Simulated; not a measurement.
# C₃H₅Ga: single points with varied inputs, part 2 of 2

Gaussian basis; the settings change from run to run. Earlier steps stand in the parts before.

### Step 7. wB97X/cc-pVTZ-DK

This run has charge -1, multiplicity 2, atoms shaken by 0.08 Å, high accuracy.

in.yaml

```yaml
crystal:
  periodic: [false, false, false]
  atoms:
    - {symbol: C, position_ang: [-0.115049, 1.146777, -1.270108]}
    - {symbol: C, position_ang: [0.051273, 0.512615, -0.016164]}
    - {symbol: C, position_ang: [0.559202, -0.961334, -0.013846]}
    - {symbol: Ga, position_ang: [-0.673663, -0.311964, 1.543817]}
    - {symbol: H, position_ang: [0.116863, 0.915572, -2.030995]}
    - {symbol: H, position_ang: [-0.717993, 2.114464, -0.993667]}
    - {symbol: H, position_ang: [1.667655, -1.072383, 0.504274]}
    - {symbol: H, position_ang: [0.476457, -1.731742, -0.636604]}
    - {symbol: H, position_ang: [-1.416839, -0.544165, 2.902026]}
basis:
  gaussian: {orbitals: cc-pVTZ-DK}
total_charge: -1
magnetization: {spin_polarized: true, initial_magnetization: 1}
hamiltonian: {xc: {name: wB97X}}
accuracy: high
output: {forces: true}
```

Launch:

```bash
$ dft run in.yaml --threads 2 --pin off --events-out ev --progress --plain --max-ram 4352MiB
```

Standard output, cut to the lines that bear on the results:

```text
Functional definition: wB97X
  name "wB97X"
  cite "Chai & Head-Gordon, J. Chem. Phys. 128, 084106 (2008) doi:10.1063/1.2834918"
  cite "Becke, J. Chem. Phys. 107, 8554 (1997) doi:10.1063/1.475007"
[...]
  # The coefficients of nought are those of the uniform gas.
[...]
      + exact_x_lr(omega)
[...]
      + integral(e_c_pw_opposite_spin*poly(b97_u_opposite, 1, cos1, cos2, cos3, cos4))
3507 factors; integrals over basis functions are off by at most 4.4e-9 eV
466 factors; integrals over basis functions are off by at most 2.5e-9 eV
[...]
mean field -56085.05202721 eV, -2061.0876461862 hartree, gradient 8.2e-8 eV, S^2 0.768230; 4 other end points of the search recorded, 0 dependent functions left out
[...]
reference -56085.05202463 eV, -2061.0876460917 hartree; 28, 27 occupied and 175, 176 virtual orbitals, 3507 factors
Total energy: -56085.05202463 eV, -2061.0876460917 hartree
Relativity: scalar
Atom 0 at    -0.115049     1.146777    -1.270108 Å, force    -7.110019     7.404658    22.884941 eV/Å
Atom 1 at     0.051273     0.512615    -0.016164 Å, force     0.259256    -1.192404    -4.142914 eV/Å
Atom 2 at     0.559202    -0.961334    -0.013846 Å, force     3.169756     3.206015     6.297581 eV/Å
Atom 3 at    -0.673663    -0.311964     1.543817 Å, force    -0.098670    -0.351392    -0.488450 eV/Å
Atom 4 at     0.116863     0.915572    -2.030995 Å, force     5.636504    -5.641740   -17.944711 eV/Å
Atom 5 at    -0.717993     2.114464    -0.993667 Å, force     1.129153    -1.427115    -1.704482 eV/Å
Atom 6 at     1.667655    -1.072383     0.504274 Å, force    -2.526206     0.397659    -1.263967 eV/Å
Atom 7 at     0.476457    -1.731742    -0.636604 Å, force    -0.940197    -2.615768    -3.274445 eV/Å
Atom 8 at    -1.416839    -0.544165     2.902026 Å, force     0.480421     0.220088    -0.363553 eV/Å
Dipole moment:    -0.015058    -0.156107     0.086052 e Å
```

It took 2.7 min on 2 threads of Arm Neoverse V1, shared host; peak memory 2 GiB.

Largest force 25.082 eV/Å, ⟨S²⟩ 0.768.

### Step 8. PBE-QIDH/cc-pVTZ-DK

Options: density fitting with def2-universal-jkfit, a point charge of -1.00 e beside it.

in.yaml

```yaml
crystal:
  periodic: [false, false, false]
  atoms:
    - {symbol: C, position_ang: [-0.182269, 1.168368, -1.119466]}
    - {symbol: C, position_ang: [0.079169, 0.429886, -0.048728]}
    - {symbol: C, position_ang: [0.607941, -0.973289, 0.110191]}
    - {symbol: Ga, position_ang: [-0.611233, -0.350339, 1.542899]}
    - {symbol: H, position_ang: [0.164912, 0.874676, -2.111249]}
    - {symbol: H, position_ang: [-0.737472, 2.098001, -1.051960]}
    - {symbol: H, position_ang: [1.614579, -1.019075, 0.536071]}
    - {symbol: H, position_ang: [0.481515, -1.695028, -0.697403]}
    - {symbol: H, position_ang: [-1.417152, -0.533210, 2.839655]}
basis:
  gaussian: {orbitals: cc-pVTZ-DK, fitting: {mean_field: def2-universal-jkfit}, point_charges: [{charge: -1.00, position_ang: [5.944, -0.999, 0.991]}]}
hamiltonian: {xc: {name: PBE-QIDH}}
```

The command is unchanged.

Standard output, cut to the lines that bear on the results:

```text
Functional definition: PBE-QIDH
  name "PBE-QIDH"
  cite "Brémond, Sancho-García, Pérez-Jiménez & Adamo, J. Chem. Phys. 141, 031101 (2014) doi:10.1063/1.4890314"
  cite "Perdew, Burke & Ernzerhof, Phys. Rev. Lett. 77, 3865 (1996) doi:10.1103/PhysRevLett.77.3865"
[...]
581 factors; integrals over basis functions are off by at most 1.1e0 eV
[...]
mean field -56058.36138970 eV, -2060.1067833494 hartree, gradient 6.3e-6 eV, S^2 0.000000; 0 other end points of the search recorded, 0 dependent functions left out
12 core orbitals not correlated: weight in the atoms' cores, before any rotation towards them, 1.000 or more for the frozen orbitals, at most 0.000 for the correlated occupied ones
reference -56058.36140283 eV, -2060.1067838320 hartree; 15, 15 occupied and 176, 176 virtual orbitals, 581 factors
second order -20.39059834 eV of doubles, -0.00000000 eV of singles
Total energy: -56065.15826895 eV, -2060.3565640546 hartree
Relativity: scalar
```

Run time: 5.5 s. Hardware: 2 threads of Arm Neoverse V1, shared host.

### Step 9. RPBE/6-31G

This run has atoms shaken by 0.15 Å.

in.yaml

```yaml
crystal:
  periodic: [false, false, false]
  atoms:
    - {symbol: C, position_ang: [-0.204790, 1.190045, -1.113593]}
    - {symbol: C, position_ang: [0.056444, 0.781287, -0.202340]}
    - {symbol: C, position_ang: [0.333585, -0.917155, -0.254180]}
    - {symbol: Ga, position_ang: [-0.597588, -0.343287, 1.373572]}
    - {symbol: H, position_ang: [0.236302, 1.030171, -2.152837]}
    - {symbol: H, position_ang: [-0.470211, 2.208573, -1.142054]}
    - {symbol: H, position_ang: [1.930673, -1.074876, 0.599391]}
    - {symbol: H, position_ang: [0.215978, -1.736063, -0.545312]}
    - {symbol: H, position_ang: [-1.375224, -0.472497, 2.788021]}
basis:
  gaussian: {orbitals: 6-31G}
hamiltonian: {xc: {name: RPBE}}
```

Launched as before.

Standard output:

```text
Functional definition: RPBE
  name "RPBE"
  cite "Hammer, Hansen & Nørskov, Phys. Rev. B 59, 7413 (1999) doi:10.1103/PhysRevB.59.7413"
  cite "Perdew, Burke & Ernzerhof, Phys. Rev. Lett. 77, 3865 (1996) doi:10.1103/PhysRevLett.77.3865"
  parameter kappa = 0.804
  parameter beta = 0.06672455060314922
  exchange = rpbe_x(kappa = kappa, mu = beta*pi^2/3)
  correlation = pbe_c(beta = beta)
791 factors; integrals over basis functions are off by at most 4.6e-4 eV
mean field evaluation 1: about -55527.1156 eV, gradient 7.9e1 eV
mean field evaluation 2: about -55377.8042 eV, gradient 1.9e2 eV
mean field evaluation 4: about -55540.6019 eV, gradient 3.8e1 eV
mean field evaluation 8: about -55545.1799 eV, gradient 2.8e-1 eV
mean field evaluation 16: about -55545.1661 eV, gradient 2.6e-4 eV
mean field -55545.16608800 eV, -2041.2472038682 hartree, gradient 1.4e-5 eV, S^2 0.000000; 0 other end points of the search recorded, 0 dependent functions left out
reference -55545.16613376 eV, -2041.2472055498 hartree; 27, 27 occupied and 39, 39 virtual orbitals, 791 factors
Total energy: -55545.16613376 eV, -2041.2472055498 hartree
```

Run time: 1.2 s. Hardware: 2 threads of Arm Neoverse V1, shared host.

### Step 10. PBE/ANO-RCC-VTZP

This run has charge -1, multiplicity 2, a grid of angular degree 47, D3(BJ) with three-body dispersion, the search for lower states set to off.

in.yaml

```yaml
crystal:
  periodic: [false, false, false]
  atoms:
    - {symbol: C, position_ang: [-0.182269, 1.168368, -1.119466]}
    - {symbol: C, position_ang: [0.079169, 0.429886, -0.048728]}
    - {symbol: C, position_ang: [0.607941, -0.973289, 0.110191]}
    - {symbol: Ga, position_ang: [-0.611233, -0.350339, 1.542899]}
    - {symbol: H, position_ang: [0.164912, 0.874676, -2.111249]}
    - {symbol: H, position_ang: [-0.737472, 2.098001, -1.051960]}
    - {symbol: H, position_ang: [1.614579, -1.019075, 0.536071]}
    - {symbol: H, position_ang: [0.481515, -1.695028, -0.697403]}
    - {symbol: H, position_ang: [-1.417152, -0.533210, 2.839655]}
basis:
  gaussian: {orbitals: ANO-RCC-VTZP, final_grid: {core_spheres: 20, valence_spheres: 16, degree: 47}}
total_charge: -1
magnetization: {spin_polarized: true, initial_magnetization: 1}
hamiltonian: {xc: {name: PBE}, dispersion: d3bjatm}
scf: {lower_state_search: off}
output: {forces: true}
```

Launched as before.

Standard output, cut to the lines that bear on the results:

```text
Functional definition: PBE
  name "PBE"
  cite "Perdew, Burke & Ernzerhof, Phys. Rev. Lett. 77, 3865 (1996) doi:10.1103/PhysRevLett.77.3865"
  parent pbe
[...]
1360 factors; their error is unknown
[...]
mean field -56076.55987171 eV, -2060.7755652280 hartree, gradient 7.2e-6 eV, S^2 0.754950; 0 other end points of the search recorded, 0 dependent functions left out
[...]
reference -56076.55994378 eV, -2060.7755678763 hartree; 28, 27 occupied and 175, 176 virtual orbitals, 1360 factors
Total energy: -56076.72493955 eV, -2060.7816313591 hartree
Relativity: scalar
Atom 0 at    -0.182269     1.168368    -1.119466 Å, force     0.092337     0.519235    -0.688821 eV/Å
Atom 1 at     0.079169     0.429886    -0.048728 Å, force    -0.190173    -0.528672     0.869406 eV/Å
Atom 2 at     0.607941    -0.973289     0.110191 Å, force     0.572935    -0.015130    -0.101833 eV/Å
Atom 3 at    -0.611233    -0.350339     1.542899 Å, force    -0.531766     0.200063     0.925206 eV/Å
Atom 4 at     0.164912     0.874676    -2.111249 Å, force     0.156048    -0.068752    -0.413520 eV/Å
Atom 5 at    -0.737472     2.098001    -1.051960 Å, force    -0.188709     0.232014    -0.048272 eV/Å
Atom 6 at     1.614579    -1.019075     0.536071 Å, force     0.169393    -0.057706    -0.086645 eV/Å
Atom 7 at     0.481515    -1.695028    -0.697403 Å, force    -0.106280    -0.245321    -0.412399 eV/Å
Atom 8 at    -1.417152    -0.533210     2.839655 Å, force     0.026216    -0.035732    -0.043122 eV/Å
Dipole moment:    -0.025236    -0.137758     0.047134 e Å
Checks for a lower state left out: stability, starts, cluster_reference, orbital_swaps, neighbouring_geometries, increment
```

It took 15 s on 2 threads of Arm Neoverse V1, shared host.

Largest force 1.086 eV/Å, ⟨S²⟩ 0.755.

### Step 11. The runs in one table

| level | charge | multiplicity | geometry | functions | energy (eV) | time |
| --- | --- | --- | --- | --- | --- | --- |
| wB97M-V/aug-cc-pVTZ | 0 | 3 | relaxed | 312 | -55562.444 | 44 s |
| wPBEh/def2-SVP | 0 | 3 | relaxed | 99 | -55956.091 | 16 s |
| r2SCAN50/def2-SVPD | 0 | 1 | relaxed | 138 | -55554.297 | 7 s |
| wB97X/cc-pVTZ-DK | 0 | 3 | relaxed | 203 | -56085.643 | 66 s |
| wB97/ANO-RCC-VTZP | 0 | 3 | shaken | 203 | -56089.251 | 53 s |
| wB97X/cc-pVTZ-DK | -1 | 2 | shaken | 203 | -56085.052 | 2.7 min |
| PBE-QIDH/cc-pVTZ-DK | 0 | 1 | relaxed, point charge | 203 | -56065.158 | 5.5 s |
| RPBE/6-31G | 0 | 1 | shaken | 66 | -55545.166 | 1.2 s |
| PBE/ANO-RCC-VTZP | -1 | 2 | relaxed | 203 | -56076.725 | 15 s |

### Step 12. Results

What follows sums up all 2 parts.

| quantity | value |
| --- | --- |
| runs | 9 |
| quickest | RPBE/6-31G, 1.2 s |
| slowest | wB97X/cc-pVTZ-DK, 2.7 min |

In words: The runs differ in state or geometry as well as level, so their energies can't be set against each other. Run time spans a factor of 133, from RPBE/6-31G to wB97X/cc-pVTZ-DK. The jobs differ in tasks and options as well as level. At the PBE0-D4/def2-TZVP geometry and in the same state, runs without warnings or point charges leave forces up to 0.27 eV/Å (r2SCAN50/def2-SVPD).
